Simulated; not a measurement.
**WSe2: rattled cells**

This session takes WSe2 and sets out to see what random moves of the atoms cost.

Computed with an electronic-structure code (DFT PBE+D3(BJ), scalar-relativistic, plane waves, PAW, unless a step's input says otherwise).

1 further run of the same task is left out (it didn't finish).

**1. The structure to begin with**

It takes space group P6_3/mmc (No. 194, hexagonal). Conventional cell: a = 3.290 Å, b = 3.290 Å, c = 12.970 Å, α = 90.00°, β = 90.00°, γ = 120.00°. W (site symmetry -6m2) has 6 Se at 2.53 Å in its first shell of neighbours. Se (site symmetry 3m) is surrounded by 3 W at 2.53 Å.

Coordinates:

```xyz
6
Lattice="3.2900 0.0000 0.0000 -1.6450 2.8492 0.0000 0.0000 0.0000 12.9700" Properties=species:S:1:pos:R:3 pbc="T T T"
W     0.0000    1.8995    3.2425
W     1.6450    0.9497    9.7275
Se    0.0000    1.8995    8.0544
Se    1.6450    0.9497    1.5694
Se    0.0000    1.8995   11.4006
Se    1.6450    0.9497    4.9156
```

No relaxation comes first: the listed cell is the starting point.

**2. Zero of the scan**

Input file input.yaml:

```yaml
crystal:
  lattice:
    - [3.2899984505, 0.0, 0.0]
    - [-1.6449992252, 2.8492222365, 0.0]
    - [0.0, 0.0, 12.97]
  atoms:
    - { symbol: W, position: [0.3333333333, 0.6666666667, 0.25] }
    - { symbol: W, position: [0.6666666667, 0.3333333333, 0.75] }
    - { symbol: Se, position: [0.3333333333, 0.6666666667, 0.621] }
    - { symbol: Se, position: [0.6666666667, 0.3333333333, 0.121] }
    - { symbol: Se, position: [0.3333333333, 0.6666666667, 0.879] }
    - { symbol: Se, position: [0.6666666667, 0.3333333333, 0.379] }
basis:
  ecutwfc: 420
kpoints:
  mp_grid: { grid: [12, 12, 2] }
hamiltonian:
  xc: pbe
  dispersion: d3bj
scf:
  occupations: { method: gaussian, width: 0.05 }
output:
  forces: true
  stress: true
  eigenvalues: true
  write_density: true
  write_potential: true
  elf: true
  volumetric_format: npy
```

Launch:

```console
> dft run input.yaml --threads 2 --pin off --max-ram 5120MiB --backend cpu --events-out ev --progress --plain --runs-dir out
```

Standard output, cut to the lines that bear on the results:

```text
Warning: RAYON_NUM_THREADS=2 ignored (pool sized by the plan → 2); use --threads N
[...]
Pseudopotentials: kind: paw
Pseudopotential: W, paw, valence charge 14, recommended cutoff 420 eV (normal), W.paw
Pseudopotential: Se, paw, valence charge 16, recommended cutoff 420 eV (normal), Se.paw
Functional definition: PBE
[...]
Crystal: 6 atoms, lattice volume = 121.580 Å³
Basis set: ecut = 420 eV, 2419 PW (Γ), exchange–correlation on 48×48×180 points (8 copies of the dense FFT grid, shifted against one another)
Bands: 56, of which v1, the nominal top of the filled ones, is band 46 counted from 1 (45 counted from 0)
Symmetry: 24 space group operations
Space group: P63/mmc (ITA 194), of the structure as read, at distance tolerance 5.0e-5 Å
k-points: 38 of 288
[...]
SCF iter   1: F=—  HF=-42651.987798 eV  |F-HF|=—  |Δ(HF+E_count)|=         —  Δρ=4.32e-3  dr2=5.53e-3  ethr=1.77e-3  ⟨swp⟩=6.2  Hψ=7670  notcnv=0  defer=1
[...]
SCF iter   6: F=-42652.000762 eV  HF=-42652.000762 eV  |F-HF|=3.62e-8  |Δ(HF+E_count)|=   2.48e-6  Δρ=5.70e-6  dr2=5.27e-8  ethr=1.09e-10  ⟨swp⟩=11.3  Hψ=15008  notcnv=0
[...]
SCF converged after 6 iterations
Free energy (F): -42652.000762 eV
[...]
E sigma→0 (E₀):  -42652.000762 eV
Fermi energy:    13.442442 eV
[...]
--- Forces (eV/Å), atoms counted from 1 ---
  atom   1  W     -0.00000000    -0.00000000     0.00000000
  atom   2  W      0.00000000     0.00000000    -0.00000000
  atom   3  Se    -0.00000000    -0.00000000    -0.17383529
  atom   4  Se     0.00000000     0.00000000    -0.17383529
  atom   5  Se    -0.00000000    -0.00000000     0.17383529
  atom   6  Se     0.00000000     0.00000000     0.17383529
[...]
--- Stress (GPa, compression-positive) ---
       -0.384549       0.000000       0.000000
        0.000000      -0.384549       0.000000
        0.000000       0.000000       0.509508
  P = ⅓ Tr σ = -0.0865 GPa (-0.865 kbar)
--- Band table (eV; the first three rows and the last of 38) ---
[...]
```

Wall time 16 s (2 threads of Intel Xeon at 2.50GHz (Skylake/Cascade Lake), shared host); peak memory 0.55 GiB.

Density in a lattice plane of the grid's cell (edges 3.29 and 12.97 Å, at 0.333 of the third edge), which holds W and Se.

Ten even steps from '0' (0.04 e/Å³) to '9' (20.80 e/Å³):
```
000000
000000
000000
000010
000121
000010
000000
000000
000000
000000
000000
000191
000161
000000
000000
000000
000161
000191
000000
000000
```
Columns run along the first of these edges and rows up along the second, over one cell in 6 and 20 even steps from the bottom left corner. Atoms in the plane (fractional): W at (0.67, 0.75), Se at (0.67, 0.12), Se at (0.67, 0.38).

ELF in the same plane.

Ten even steps from ' ' (0.02) to '@' (0.89):
```
==##==      
##%%##--..::
######--::--
--++--==##==
::--::##  ##
--++--==##==
######--::--
##%%##--..::
==##==      
      ..--..
==  ==@@@@@@
##..##%%==%%
##::####--##
--..--******
::--::::..::
--..--******
##::####--##
##..##%%==%%
==  ==@@@@@@
      ..--..
```
Columns run along the first of these edges and rows up along the second, over one cell in 6 and 20 even steps from the bottom left corner. Atoms in the plane (fractional): W at (0.67, 0.75), Se at (0.67, 0.12), Se at (0.67, 0.38).

Both are smooth fields of the valence electrons: close to the nuclei they are not physical.

Outside the cores ELF peaks at 0.89 beside Se, off the lines to its neighbours, 0.9 Å from Se; 0.80 on the Se–W line, 0.8 Å from Se; 0.50 between the atoms, 1.9 Å from W.

Reference values: F = -42652.0008 eV; pressure -0.09 GPa; largest force 0.174 eV/Å; gap on the mesh 0.97 eV.

**3. A further run, with the input changed**

Edit input.yaml of step 2 so:

```diff
@@ -6,3 +6,3 @@
   atoms:
-    - { symbol: W, position: [0.3333333333, 0.6666666667, 0.25] }
+    - { symbol: W, position: [0.3333333333, 0.6666666667, 0.25], spin: 2.0 }
     - { symbol: W, position: [0.6666666667, 0.3333333333, 0.75] }
@@ -21,9 +21,6 @@
   occupations: { method: gaussian, width: 0.05 }
+  max_iter: 100
 output:
   forces: true
+  eigenvalues: true
   stress: true
-  eigenvalues: true
-  write_density: true
-  write_potential: true
-  elf: true
-  volumetric_format: npy
```

Launch:

```console
> dft run input.yaml --threads 2 --pin off --max-ram 5120MiB --backend cpu --events-out ev --progress --plain --runs-dir out
```

Standard output:

```text
Error: inconsistent input (magnetization.spin_polarized): false but per-atom `spin:`, `per_species`, `initial_magnetization`, `magnetic_field`, or `spin_locking` is set
```

Run time: 0.07 s. Hardware: 2 threads of Intel Xeon at 2.50GHz (Skylake/Cascade Lake), shared host; peak memory 0.037 GiB.

**4. Why it ended so**

Nothing was computed: the input was turned down at the start. The line that matters: «inconsistent input (magnetization.spin_polarized): false but per-atom `spin:`, `per_species`, `initial_magnetization`, `magnetic_field`, or `spin_locking` is set»

The atoms carry spins in the input while the run has one spin channel.

What to do: make the spin settings agree.

**5. Next: rattled cells**

All atoms are moved at random with no net shift, in some cells together with a random strain.

**6. Point rms move = 0.355 Å**

Input file input.yaml:

```yaml
crystal:
  lattice:
    - [3.2780226167, -0.0006933501, 0.0039314058]
    - [-1.6396117671, 2.8846322469, 0.0013003828]
    - [0.0154985888, 0.0148676123, 12.9003354333]
  atoms:
    - { symbol: W, position: [0.2759760077, 0.6397373664, 0.255227476] }
    - { symbol: W, position: [0.5637815651, 0.2619031465, 0.7439448943] }
    - { symbol: Se, position: [0.4754684864, 0.6317772727, 0.6225546677] }
    - { symbol: Se, position: [0.7100975319, 0.3316829898, 0.1165119992] }
    - { symbol: Se, position: [0.4177320254, 0.7572316136, 0.8904137278] }
    - { symbol: Se, position: [0.5569443835, 0.3776676109, 0.3713472349] }
basis:
  ecutwfc: 420
kpoints:
  mp_grid: { grid: [12, 12, 2] }
hamiltonian:
  xc: pbe
  dispersion: d3bj
scf:
  occupations: { method: gaussian, width: 0.05 }
output:
  forces: true
  stress: true
  eigenvalues: true
```

Launch:

```console
> dft run input.yaml --threads 2 --pin off --max-ram 5120MiB --backend cpu --events-out ev --progress --plain --runs-dir out
```

Standard output, cut to the lines that bear on the results:

```text
Warning: RAYON_NUM_THREADS=2 ignored (pool sized by the plan → 2); use --threads N
[...]
[... 4 set-up lines as earlier in the session ...]
[...]
Crystal: 6 atoms, lattice volume = 121.969 Å³
Basis set: ecut = 420 eV, 2425 PW (Γ), exchange–correlation on 48×48×180 points (8 copies of the dense FFT grid, shifted against one another)
Bands: 56, of which v1, the nominal top of the filled ones, is band 46 counted from 1 (45 counted from 0)
Symmetry: 1 space group operations
Space group: P1 (ITA 1), of the structure as read, at distance tolerance 5.0e-5 Å
k-points: 148 of 288 (time reversal used)
[...]
SCF iter   1: F=—  HF=-42646.582206 eV  |F-HF|=—  |Δ(HF+E_count)|=         —  Δρ=6.48e-3  dr2=5.46e-2  ethr=1.77e-3  ⟨swp⟩=6.2  Hψ=29634  notcnv=0  defer=6
[...]
SCF iter   9: F=-42646.584103 eV  HF=-42646.584103 eV  |F-HF|=1.32e-8  |Δ(HF+E_count)|=   9.31e-8  Δρ=4.86e-6  dr2=1.74e-8  ethr=1.09e-10  ⟨swp⟩=9.7  Hψ=32555  notcnv=0
[...]
SCF converged after 9 iterations
Free energy (F): -42646.584103 eV
[...]
E sigma→0 (E₀):  -42646.583439 eV
Entropy (-TS):   -0.001328 eV (-0.221 meV/atom)
Fermi energy:    13.399409 eV
[...]
--- Forces (eV/Å), atoms counted from 1 ---
  atom   1  W     -3.12284367     4.32771580    -5.99809741
  atom   2  W      5.68466665    -0.93122325     7.00501444
  atom   3  Se    -5.17910521     3.40285625    -7.39421083
  atom   4  Se    -1.94866489    -0.91093156     0.31470150
  atom   5  Se    -0.56575826    -2.44638125     0.36406317
  atom   6  Se     5.13172241    -3.44204605     5.70851723
[...]
--- Stress (GPa, compression-positive) ---
        8.689390      -8.498575      23.194223
       -8.498576       5.488542     -17.071590
       23.194224     -17.071591      26.167243
  P = ⅓ Tr σ = 13.4484 GPa (134.484 kbar)
--- Band table (eV; the first three rows and the last of 148) ---
[...]
```

Run time: 74 s. Hardware: 2 threads of Intel Xeon at 2.50GHz (Skylake/Cascade Lake), shared host; peak memory 0.92 GiB.

**7. Point rms move = 0.406 Å**

Input file input.yaml:

```yaml
crystal:
  lattice:
    - [3.290330981, -0.0394822392, 0.0282891116]
    - [-1.6793581126, 2.8425486682, 0.027843928]
    - [0.1115227812, 0.1911365942, 12.6184261655]
  atoms:
    - { symbol: W, position: [0.3214989676, 0.6868515477, 0.2675631839] }
    - { symbol: W, position: [0.6027528139, 0.2610963111, 0.7457705527] }
    - { symbol: Se, position: [0.3464671057, 0.7543581921, 0.5791968325] }
    - { symbol: Se, position: [0.7338941845, 0.3417687389, 0.1670650695] }
    - { symbol: Se, position: [0.3373058691, 0.6151996672, 0.857943689] }
    - { symbol: Se, position: [0.6580810592, 0.340725543, 0.3824606725] }
basis:
  ecutwfc: 420
kpoints:
  mp_grid: { grid: [12, 12, 2] }
hamiltonian:
  xc: pbe
  dispersion: d3bj
scf:
  occupations: { method: gaussian, width: 0.05 }
output:
  forces: true
  stress: true
  eigenvalues: true
```

Launch:

```console
> dft run input.yaml --threads 2 --pin off --max-ram 5120MiB --backend cpu --events-out ev --progress --plain --runs-dir out
```

Standard output, cut to the lines that bear on the results:

```text
Warning: RAYON_NUM_THREADS=2 ignored (pool sized by the plan → 2); use --threads N
[...]
[... 4 set-up lines as earlier in the session ...]
[...]
Crystal: 6 atoms, lattice volume = 117.147 Å³
Basis set: ecut = 420 eV, 2323 PW (Γ), exchange–correlation on 48×48×180 points (8 copies of the dense FFT grid, shifted against one another)
Bands: 56, of which v1, the nominal top of the filled ones, is band 46 counted from 1 (45 counted from 0)
[... 1 set-up line as earlier in the session ...]
Space group: P1 (ITA 1), of the structure as read, at distance tolerance 4.9e-5 Å
k-points: 148 of 288 (time reversal used)
[...]
SCF iter   1: F=—  HF=-42646.184219 eV  |F-HF|=—  |Δ(HF+E_count)|=         —  Δρ=7.03e-3  dr2=1.01e-1  ethr=1.77e-3  ⟨swp⟩=6.0  Hψ=30226  notcnv=0  defer=24
[...]
SCF iter   9: F=-42646.175973 eV  HF=-42646.175973 eV  |F-HF|=1.75e-8  |Δ(HF+E_count)|=   6.98e-8  Δρ=5.49e-6  dr2=1.98e-8  ethr=1.09e-10  ⟨swp⟩=11.9  Hψ=40581  notcnv=0
[...]
SCF converged after 9 iterations
Free energy (F): -42646.175973 eV
[...]
E sigma→0 (E₀):  -42646.175575 eV
Entropy (-TS):   -0.000797 eV (-0.133 meV/atom)
Fermi energy:    14.011318 eV
[...]
--- Forces (eV/Å), atoms counted from 1 ---
  atom   1  W      6.80308458    -0.60519206     5.98073145
  atom   2  W      2.66771248     2.27058001    -7.46051776
  atom   3  Se    -0.13562375    -1.14973206     3.00441966
  atom   4  Se    -5.47490716     0.60221991   -12.55008796
  atom   5  Se    -2.52478572    -1.22651912     5.29772640
  atom   6  Se    -1.33548218     0.10864719     5.72771894
[...]
--- Stress (GPa, compression-positive) ---
       19.984767       6.347488       2.653218
        6.347489      28.097971      -0.289965
        2.653216      -0.289966      38.084553
  P = ⅓ Tr σ = 28.7224 GPa (287.224 kbar)
--- Band table (eV; the first three rows and the last of 148) ---
[...]
```

It took 82 s on 2 threads of Intel Xeon at 2.50GHz (Skylake/Cascade Lake), shared host; peak memory 0.9 GiB.

**8. Point rms move = 0.122 Å**

Input file input.yaml:

```yaml
crystal:
  lattice:
    - [3.2899984505, 0.0, 0.0]
    - [-1.6449992252, 2.8492222365, 0.0]
    - [0.0, 0.0, 12.97]
  atoms:
    - { symbol: W, position: [0.3457279194, 0.6734448869, 0.2463064896] }
    - { symbol: W, position: [0.6668268581, 0.3154301004, 0.7466105194] }
    - { symbol: Se, position: [0.2788447291, 0.6510612935, 0.6201723697] }
    - { symbol: Se, position: [0.7354236244, 0.3684930376, 0.1214837847] }
    - { symbol: Se, position: [0.3024056861, 0.6509235899, 0.8794253667] }
    - { symbol: Se, position: [0.6707711829, 0.3406470916, 0.38600147] }
basis:
  ecutwfc: 420
kpoints:
  mp_grid: { grid: [12, 12, 2] }
hamiltonian:
  xc: pbe
  dispersion: d3bj
scf:
  occupations: { method: gaussian, width: 0.05 }
output:
  forces: true
  stress: true
  eigenvalues: true
```

Launch:

```console
> dft run input.yaml --threads 2 --pin off --max-ram 5120MiB --backend cpu --events-out ev --progress --plain --runs-dir out
```

Standard output, cut to the lines that bear on the results:

```text
[...]
SCF converged after 8 iterations
Free energy (F): -42651.481510 eV
[...]
E sigma→0 (E₀):  -42651.481510 eV
Fermi energy:    13.340146 eV
[...]
--- Forces (eV/Å), atoms counted from 1 ---
  atom   1  W      1.37009110     0.92729893     2.83891447
  atom   2  W     -2.65196313    -0.02405113     1.43274456
  atom   3  Se     1.79053459     0.11577703    -1.00026017
  atom   4  Se    -1.56068841    -0.91988574    -1.22546389
  atom   5  Se     0.91077162    -0.05856930    -0.39814115
  atom   6  Se     0.14126466    -0.04056808    -1.64777254
[...]
--- Stress (GPa, compression-positive) ---
       -0.180949       2.471493       1.802788
        2.471493      -1.178592       1.420339
        1.802788       1.420339      -0.687453
  P = ⅓ Tr σ = -0.6823 GPa (-6.823 kbar)
--- Band table (eV; the first three rows and the last of 148) ---
[...]
```

Wall time 74 s (2 threads of Intel Xeon at 2.50GHz (Skylake/Cascade Lake), shared host); peak memory 0.91 GiB.

**9. Point rms move = 0.217 Å**

Input file input.yaml:

```yaml
crystal:
  lattice:
    - [3.2755200488, 0.0249267931, 0.0247674746]
    - [-1.6161727884, 2.8260173573, -0.0053434036]
    - [0.0976396037, 0.0320484401, 12.8637535715]
  atoms:
    - { symbol: W, position: [0.3143106588, 0.6328210464, 0.2479917164] }
    - { symbol: W, position: [0.7207801243, 0.3917747956, 0.7607097266] }
    - { symbol: Se, position: [0.3040846821, 0.6329526468, 0.6108733016] }
    - { symbol: Se, position: [0.7419088523, 0.4209566225, 0.1100821015] }
    - { symbol: Se, position: [0.2407692364, 0.6043264505, 0.8808824209] }
    - { symbol: Se, position: [0.6781464462, 0.3171684383, 0.389460733] }
basis:
  ecutwfc: 420
kpoints:
  mp_grid: { grid: [12, 12, 2] }
hamiltonian:
  xc: pbe
  dispersion: d3bj
scf:
  occupations: { method: gaussian, width: 0.05 }
output:
  forces: true
  stress: true
  eigenvalues: true
```

Launch:

```console
> dft run input.yaml --threads 2 --pin off --max-ram 5120MiB --backend cpu --events-out ev --progress --plain --runs-dir out
```

Standard output, cut to the lines that bear on the results:

```text
Warning: RAYON_NUM_THREADS=2 ignored (pool sized by the plan → 2); use --threads N
[...]
[... 4 set-up lines as earlier in the session ...]
[...]
Crystal: 6 atoms, lattice volume = 119.586 Å³
Basis set: ecut = 420 eV, 2375 PW (Γ), exchange–correlation on 48×48×180 points (8 copies of the dense FFT grid, shifted against one another)
Bands: 56, of which v1, the nominal top of the filled ones, is band 46 counted from 1 (45 counted from 0)
[... 2 set-up lines as earlier in the session ...]
k-points: 148 of 288 (time reversal used)
[...]
SCF iter   1: F=—  HF=-42649.519843 eV  |F-HF|=—  |Δ(HF+E_count)|=         —  Δρ=5.41e-3  dr2=3.94e-2  ethr=1.77e-3  ⟨swp⟩=6.2  Hψ=29374  notcnv=0
[...]
SCF iter   9: F=-42649.526047 eV  HF=-42649.526047 eV  |F-HF|=5.91e-9  |Δ(HF+E_count)|=   9.26e-8  Δρ=3.00e-6  dr2=1.40e-8  ethr=1.09e-10  ⟨swp⟩=7.8  Hψ=31395  notcnv=0
[...]
SCF converged after 9 iterations
Free energy (F): -42649.526047 eV
[...]
E sigma→0 (E₀):  -42649.526032 eV
Entropy (-TS):   -0.000030 eV (-0.005 meV/atom)
Fermi energy:    13.677097 eV
[...]
--- Forces (eV/Å), atoms counted from 1 ---
  atom   1  W      1.16358984     2.39646960     1.21802807
  atom   2  W     -4.59268274    -4.64904308    -6.84086288
  atom   3  Se     0.46692238     1.17036752     1.93459967
  atom   4  Se    -0.72380855    -1.88331484     0.57324524
  atom   5  Se     4.17542658     3.50159004     4.89896609
  atom   6  Se    -0.48945053    -0.53607197    -1.78400692
[...]
--- Stress (GPa, compression-positive) ---
        5.352519       1.730409       7.216339
        1.730409      -4.284077       6.661225
        7.216339       6.661225       0.654275
  P = ⅓ Tr σ = 0.5742 GPa (5.742 kbar)
--- Band table (eV; the first three rows and the last of 148) ---
[...]
```

Run time: 75 s. Hardware: 2 threads of Intel Xeon at 2.50GHz (Skylake/Cascade Lake), shared host; peak memory 0.9 GiB.

**10. rms move = 0.034 Å**

Input file input.yaml:

```yaml
crystal:
  lattice:
    - [3.2899984505, 0.0, 0.0]
    - [-1.6449992252, 2.8492222365, 0.0]
    - [0.0, 0.0, 12.97]
  atoms:
    - { symbol: W, position: [0.3256885527, 0.6577282839, 0.2476554422] }
    - { symbol: W, position: [0.662181631, 0.3288040929, 0.7496307957] }
    - { symbol: Se, position: [0.3357055038, 0.6810363814, 0.6207736904] }
    - { symbol: Se, position: [0.6717718669, 0.3321131856, 0.122024275] }
    - { symbol: Se, position: [0.3462461088, 0.674000681, 0.8796356712] }
    - { symbol: Se, position: [0.6584063367, 0.3263173752, 0.3802801255] }
basis:
  ecutwfc: 420
kpoints:
  mp_grid: { grid: [12, 12, 2] }
hamiltonian:
  xc: pbe
  dispersion: d3bj
scf:
  occupations: { method: gaussian, width: 0.05 }
output:
  forces: true
  stress: true
  eigenvalues: true
  write_density: true
  write_potential: true
  elf: true
  volumetric_format: npy
```

Launch:

```console
> dft run input.yaml --threads 2 --pin off --max-ram 5120MiB --backend cpu --events-out ev --progress --plain --runs-dir out
```

Standard output, cut to the lines that bear on the results:

```text
Warning: RAYON_NUM_THREADS=2 ignored (pool sized by the plan → 2); use --threads N
[...]
[... 4 set-up lines as earlier in the session ...]
[...]
Crystal: 6 atoms, lattice volume = 121.580 Å³
Basis set: ecut = 420 eV, 2419 PW (Γ), exchange–correlation on 48×48×180 points (8 copies of the dense FFT grid, shifted against one another)
Bands: 56, of which v1, the nominal top of the filled ones, is band 46 counted from 1 (45 counted from 0)
[... 2 set-up lines as earlier in the session ...]
k-points: 148 of 288 (time reversal used)
[...]
SCF iter   1: F=—  HF=-42651.927059 eV  |F-HF|=—  |Δ(HF+E_count)|=         —  Δρ=4.34e-3  dr2=5.95e-3  ethr=1.77e-3  ⟨swp⟩=6.3  Hψ=29555  notcnv=0  defer=5
[...]
SCF iter   7: F=-42651.939937 eV  HF=-42651.939937 eV  |F-HF|=3.99e-9  |Δ(HF+E_count)|=   7.16e-9  Δρ=3.95e-6  dr2=3.83e-8  ethr=1.09e-10  ⟨swp⟩=11.5  Hψ=59500  notcnv=0
[...]
SCF converged after 7 iterations
Free energy (F): -42651.939937 eV
[...]
E sigma→0 (E₀):  -42651.939937 eV
Fermi energy:    13.427630 eV
[...]
--- Forces (eV/Å), atoms counted from 1 ---
  atom   1  W      0.26506234     0.28011558     1.32658672
  atom   2  W      0.26098524     0.80913807     0.21414195
  atom   3  Se     0.05140691    -0.51389644    -0.21034715
  atom   4  Se    -0.29639153    -0.22213000    -0.85152963
  atom   5  Se    -0.31379822    -0.30545101     0.00106515
  atom   6  Se     0.03273487    -0.04777672    -0.47990610
[...]
--- Stress (GPa, compression-positive) ---
       -0.713288       0.033535      -0.088902
        0.033535      -0.166284       0.779446
       -0.088902       0.779446       0.226389
  P = ⅓ Tr σ = -0.2177 GPa (-2.177 kbar)
--- Band table (eV; the first three rows and the last of 148) ---
[...]
```

Run time: 1.7 min. Hardware: 2 threads of Intel Xeon at 2.50GHz (Skylake/Cascade Lake), shared host; peak memory 0.9 GiB.

Density in a lattice plane of the grid's cell (edges 3.29 and 12.97 Å, at 0.326 of the third edge), which holds W and Se.

Ten even steps from ' ' (0.04 e/Å³) to '@' (21.44 e/Å³):
```
            
            
            
        ..  
      ......
        ..  
            
            
            
            
            
      ..@@..
      ..++  
            
            
            
      ..**..
      ..@@..
            
            
```
Columns run along the first of these edges and rows up along the second, over one cell in 6 and 20 even steps from the bottom left corner. Atoms in the plane (fractional): W at (0.66, 0.75), Se at (0.67, 0.12), Se at (0.66, 0.38).

ELF in the same plane.

Ten even steps from '0' (0.02) to '9' (0.89):
```
464000
676212
676323
252474
232707
352474
676323
676212
463000
000231
405999
717738
627737
213666
232212
213666
727737
717848
404999
000131
```
Columns run along the first of these edges and rows up along the second, over one cell in 6 and 20 even steps from the bottom left corner. Atoms in the plane (fractional): W at (0.66, 0.75), Se at (0.67, 0.12), Se at (0.66, 0.38).

Both are smooth fields of the valence electrons: close to the nuclei they are not physical.

The highest ELF values outside the cores: 0.89 beside Se, off the lines to its neighbours, 0.9 Å from Se; 0.80 on the Se–W line, 0.9 Å from Se; 0.50 between the atoms, 1.9 Å from W.

[end of part 1 of 2]
